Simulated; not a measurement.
# Cs2NaScCl6: normal modes, part 3 of 4

The task, for Cs2NaScCl6: relax the cell and get the zone-centre phonons.

DFT PBEsol, scalar-relativistic, plane waves, PAW.

**4. The reference: the undisturbed cell on the scan's mesh**

input.yaml

```yaml
crystal:
  lattice:
    - [0.0, 5.2105219256, 5.2105219256]
    - [5.2105219256, 0.0, 5.2105219256]
    - [5.2105219256, 5.2105219256, 0.0]
  atoms:
    - { symbol: Cs, position: [0.75, 0.75, 0.75] }
    - { symbol: Cs, position: [0.25, 0.25, 0.25] }
    - { symbol: Na, position: [0.5, 0.5, 0.5] }
    - { symbol: Sc, position: [0.0, 0.0, 0.0] }
    - { symbol: Cl, position: [0.762900178, 0.237099822, 0.237099822] }
    - { symbol: Cl, position: [0.237099822, 0.237099822, 0.762900178] }
    - { symbol: Cl, position: [0.237099822, 0.762900178, 0.762900178] }
    - { symbol: Cl, position: [0.237099822, 0.762900178, 0.237099822] }
    - { symbol: Cl, position: [0.762900178, 0.237099822, 0.762900178] }
    - { symbol: Cl, position: [0.762900178, 0.762900178, 0.237099822] }
basis:
  ecutwfc: 420
kpoints:
  mp_grid: { grid: [4, 4, 4] }
hamiltonian:
  xc: pbesol
scf:
  occupations: { method: gaussian, width: 0.05 }
output:
  forces: true
  stress: true
  eigenvalues: true
```

Run with:

```bash
dft run input.yaml --threads 2 --pin off --max-ram 5120MiB --backend cpu --events-out ev --progress --plain --runs-dir out
```

Log:

```text
Warning: RAYON_NUM_THREADS=2 ignored (pool sized by the plan → 2); use --threads N
Engine: dft, x86_64-unknown-linux-gnu
Pseudopotentials: kind: paw
Pseudopotential: Cs, paw, valence charge 9, recommended cutoff 420 eV (normal), Cs.paw
Pseudopotential: Na, paw, valence charge 9, recommended cutoff 420 eV (normal), Na.paw
Pseudopotential: Sc, paw, valence charge 11, recommended cutoff 420 eV (normal), Sc.paw
Pseudopotential: Cl, paw, valence charge 7, recommended cutoff 420 eV (normal), Cl.paw
Functional definition: PBEsol
  exchange = pbesol_x
  correlation = pbesol_c
Crystal: 10 atoms, lattice volume = 282.927 Å³
Basis set: ecut = 420 eV, 5577 PW (Γ), exchange–correlation on 100×100×100 points (8 copies of the dense FFT grid, shifted against one another)
Bands: 50, of which v1, the nominal top of the filled ones, is band 40 counted from 1 (39 counted from 0)
Symmetry: 48 space group operations
Space group: Fm-3m (ITA 225), of the structure as read, at distance tolerance 6.6e-5 Å
k-points: 8 of 64
Non-local potential: Cs, projectors of the file, l = 0: 3, l = 1: 2, l = 2: 2, l = 3: 2
Non-local potential: Na, projectors of the file, l = 0: 3, l = 1: 2, l = 2: 1
Non-local potential: Sc, projectors of the file, l = 0: 3, l = 1: 2, l = 2: 3, l = 3: 1
Non-local potential: Cl, projectors of the file, l = 0: 2, l = 1: 2, l = 2: 2
PAW form: soft (Blöchl's): semilocal exchange-correlation on the pseudo side does not see the compensation charge
PAW frozen core: Cs, regenerated for the run's functional, and the local potential with it (the file was generated under x = pbe(κ = 0.804, μ = 0.2195149727645171), c = pbe(β = 0.06672455060314922))
PAW frozen core: Na, regenerated for the run's functional, and the local potential with it (the file was generated under x = pbe(κ = 0.804, μ = 0.2195149727645171), c = pbe(β = 0.06672455060314922))
PAW frozen core: Sc, regenerated for the run's functional, and the local potential with it (the file was generated under x = pbe(κ = 0.804, μ = 0.2195149727645171), c = pbe(β = 0.06672455060314922))
PAW frozen core: Cl, regenerated for the run's functional, and the local potential with it (the file was generated under x = pbe(κ = 0.804, μ = 0.2195149727645171), c = pbe(β = 0.06672455060314922))
PAW one-centre angular grid: Cs, 194 points (default); XC on 64 Gauss nodes
PAW one-centre angular grid: Na, 110 points (default); XC on 64 Gauss nodes
PAW one-centre angular grid: Sc, 590 points (default); XC on 64 Gauss nodes
PAW one-centre angular grid: Cl, 110 points (default); XC on 64 Gauss nodes
Initial density: superposition of atomic densities (neutral atoms: chi_scale 0, normalization atom), corrected by the library's trained network
Initial wavefunctions: pseudopotential atomic-orbital guess
Functional: x = pbesol(κ = 0.804, μ = 0.12345679012345678), c = pbesol(β = 0.046)
SCF iter   1: F=—  HF=-21144.637971 eV  |F-HF|=—  |Δ(HF+E_count)|=         —  Δρ=3.51e-3  dr2=5.02e-2  ethr=1.77e-3  ⟨swp⟩=9.6  Hψ=1968  notcnv=0  defer=2
preconditioner: auto → Resta (q_TF=auto, 2.210 Å⁻¹)  ε∞=3.7  [insulator: Δε(μ)=3.885 eV  Ē_g=10.434 eV  σ=0.050 eV  W_gap=1.00  n_scr=58 (ndim 8)  ℏωp=17.1 eV  f_vac=0.024  D(μ)=0.00/eV (n_scr^D=0)  ε∞_Penn≈3.7]
SCF iter   2: F=—  HF=-21144.624412 eV  |F-HF|=—  |Δ(HF+E_count)|=   1.36e-2  Δρ=1.37e-3  dr2=6.41e-3  ethr=6.27e-5  ⟨swp⟩=2.0  Hψ=578  notcnv=0  defer=10
SCF iter   3: F=—  HF=-21144.623471 eV  |F-HF|=—  |Δ(HF+E_count)|=   9.41e-4  Δρ=4.81e-4  dr2=7.32e-4  ethr=8.01e-6  ⟨swp⟩=2.0  Hψ=717  notcnv=0  defer=1
automatic band count: iteration 3 solves 48 bands in place of 50: the levels show a gap, and the empty bands left out lie too high to hold charge; the band table lists the bands solved (type scf.n_extra_bands for more)
SCF iter   4: F=—  HF=-21144.623591 eV  |F-HF|=—  |Δ(HF+E_count)|=   1.20e-4  Δρ=1.67e-4  dr2=7.55e-5  ethr=9.15e-7  ⟨swp⟩=2.8  Hψ=552  notcnv=0  defer=1
SCF iter   5: F=—  HF=-21144.623612 eV  |F-HF|=—  |Δ(HF+E_count)|=   2.03e-5  Δρ=2.85e-5  dr2=2.12e-6  ethr=9.44e-8  ⟨swp⟩=2.0  Hψ=539  notcnv=0  defer=1
SCF iter   6: F=—  HF=-21144.623617 eV  |F-HF|=—  |Δ(HF+E_count)|=   5.16e-6  Δρ=9.77e-6  dr2=2.53e-7  ethr=2.66e-9  ⟨swp⟩=2.0  Hψ=684  notcnv=0  defer=1
SCF iter   7: F=-21144.623617 eV  HF=-21144.623617 eV  |F-HF|=2.59e-8  |Δ(HF+E_count)|=   3.10e-7  Δρ=2.25e-6  dr2=2.37e-8  ethr=1.25e-10  ⟨swp⟩=10.6  Hψ=1718  notcnv=0
SCF 1 converged in 7 iterations: F = -21144.623617 eV  dr2 = 2.37e-8
SCF converged after 7 iterations
Free energy (F): -21144.623617 eV
Harris-Foulkes:  -21144.623617 eV  (|F-HF|=2.59e-8)
Internal energy: -21144.623617 eV  (E = F + TS)
E sigma→0 (E₀):  -21144.623617 eV
Fermi energy:    4.484445 eV
--- Per-component energies (eV) ---
  E_band       = -619.880345
  E_kinetic    = 1635.371949
  E_local      = -4574.969366  (includes V_loc(G=0)·N_el)
  E_nonlocal   = 431.743327
  E_hartree    = 1615.768956
  E_xc         = -1126.669884
  E_vxc        = -1163.595670  (∫ρ·V_xc dr)
  E_paw        = -15001.988893  (= ΣΔE_a)
  E_vpaw       = -179.972056  (= ΣTr[D̂ρ^β])
  E_aug_tail   = 0.000567  (compensation charges beyond the density's cutoff)
  E_ewald      = -4124.822904
  E_core_change = 0.942632  (= ΣΔE_core)
  E_smearing   = -0.000000  (= −TS)
  E_closure    = -0.000000  (closes the sum)
  Σ components = -21144.623617   (vs F -21144.623617, Δ=0.00e0)
--- Forces (eV/Å), atoms counted from 1 ---
  atom   1  Cs     0.00000000    -0.00000000    -0.00000000
  atom   2  Cs    -0.00000000     0.00000000     0.00000000
  atom   3  Na     0.00000000    -0.00000000     0.00000000
  atom   4  Sc    -0.00000000    -0.00000000     0.00000000
  atom   5  Cl     0.00466461    -0.00000000    -0.00000000
  atom   6  Cl     0.00000000     0.00000000     0.00466461
  atom   7  Cl    -0.00466461     0.00000000    -0.00000000
  atom   8  Cl     0.00000000     0.00466461     0.00000000
  atom   9  Cl    -0.00000000    -0.00466461    -0.00000000
  atom  10  Cl     0.00000000    -0.00000000    -0.00466461
  max |Σ_I F_I| component: 1.13e-17 eV/Å
--- Stress (GPa, compression-positive) ---
       -0.014727      -0.000000       0.000000
       -0.000000      -0.014727      -0.000000
        0.000000       0.000000      -0.014727
  P = ⅓ Tr σ = -0.0147 GPa (-0.147 kbar)
--- Band table (eV; the first three rows and the last of 8) ---
  k-point 0: bands = ["-46.4797", "-45.3430", "-24.0640", "-24.0640", "-24.0640", "-18.5736", "-18.5736", "-18.5736", "-16.3124", "-16.2914", "-10.6870", "-10.1990", "-10.1990", "-10.1990", "-10.1496", "-10.1496", "-3.3515", "-3.3515", "-3.3515", "-3.1864", "-3.1864", "-3.1864", "-0.6938", "0.5810", "0.5810", "0.5810", "0.8759", "0.8759", "0.8822", "0.8822", "0.8822", "1.8425", "1.8425", "1.8425", "2.2770", "2.2770", "2.2770", "2.5007", "2.5007", "2.5007", "6.4759", "6.4759", "6.4759", "8.1150", "8.3536", "8.3536", "8.7745", "8.7745"]
  k-point 1: bands = ["-46.4797", "-45.3430", "-24.0640", "-24.0640", "-24.0640", "-18.5737", "-18.5736", "-18.5736", "-16.3086", "-16.2938", "-10.6511", "-10.2594", "-10.1967", "-10.1967", "-10.1548", "-10.1548", "-3.3034", "-3.3034", "-3.2391", "-3.1839", "-3.1839", "-3.1270", "-0.5028", "0.3867", "0.5858", "0.5858", "0.7572", "0.8986", "0.8986", "0.9294", "0.9294", "1.6931", "1.6931", "1.8451", "1.9162", "2.2235", "2.2235", "2.3519", "2.3519", "2.4094", "6.5279", "6.5635", "6.5635", "8.2260", "8.2260", "8.7136", "9.2011", "9.2011"]
  k-point 2: bands = ["-46.4797", "-45.3430", "-24.0640", "-24.0640", "-24.0640", "-18.5737", "-18.5737", "-18.5737", "-16.3005", "-16.3005", "-10.5999", "-10.3349", "-10.1936", "-10.1936", "-10.1608", "-10.1608", "-3.2261", "-3.2261", "-3.2098", "-3.2098", "-3.0961", "-3.0871", "-0.2320", "0.1460", "0.5961", "0.5961", "0.7026", "0.9486", "0.9486", "0.9575", "0.9575", "1.3350", "1.5400", "1.5400", "2.0367", "2.1761", "2.1761", "2.2007", "2.2007", "2.2715", "6.5708", "6.6360", "6.6360", "8.1465", "8.1465", "9.5124", "9.6436", "10.0296"]
  k-point 7: bands = ["-46.4797", "-45.3430", "-24.0640", "-24.0640", "-24.0640", "-18.5737", "-18.5737", "-18.5737", "-16.3000", "-16.3000", "-10.5829", "-10.3353", "-10.2083", "-10.2083", "-10.1744", "-10.1533", "-3.1705", "-3.1705", "-3.1658", "-3.1542", "-3.1079", "-3.0972", "-0.0536", "0.0959", "0.6184", "0.6184", "0.7014", "0.7432", "0.7432", "0.8975", "1.0249", "1.6375", "1.6375", "1.7759", "1.7859", "1.7859", "1.8862", "1.9672", "2.2574", "2.2574", "6.6256", "6.6256", "6.7905", "7.7298", "8.2015", "10.3495", "10.3495", "10.4824"]
```

Run time: 4.4 s. Hardware: 2 threads of Intel Xeon Platinum 8488C (Sapphire Rapids), shared host; peak memory 0.75 GiB.

Reference values: F = -21144.6236 eV; pressure -0.01 GPa; largest force 0.005 eV/Å; gap on the mesh 3.97 eV.

[end of part 3 of 4]
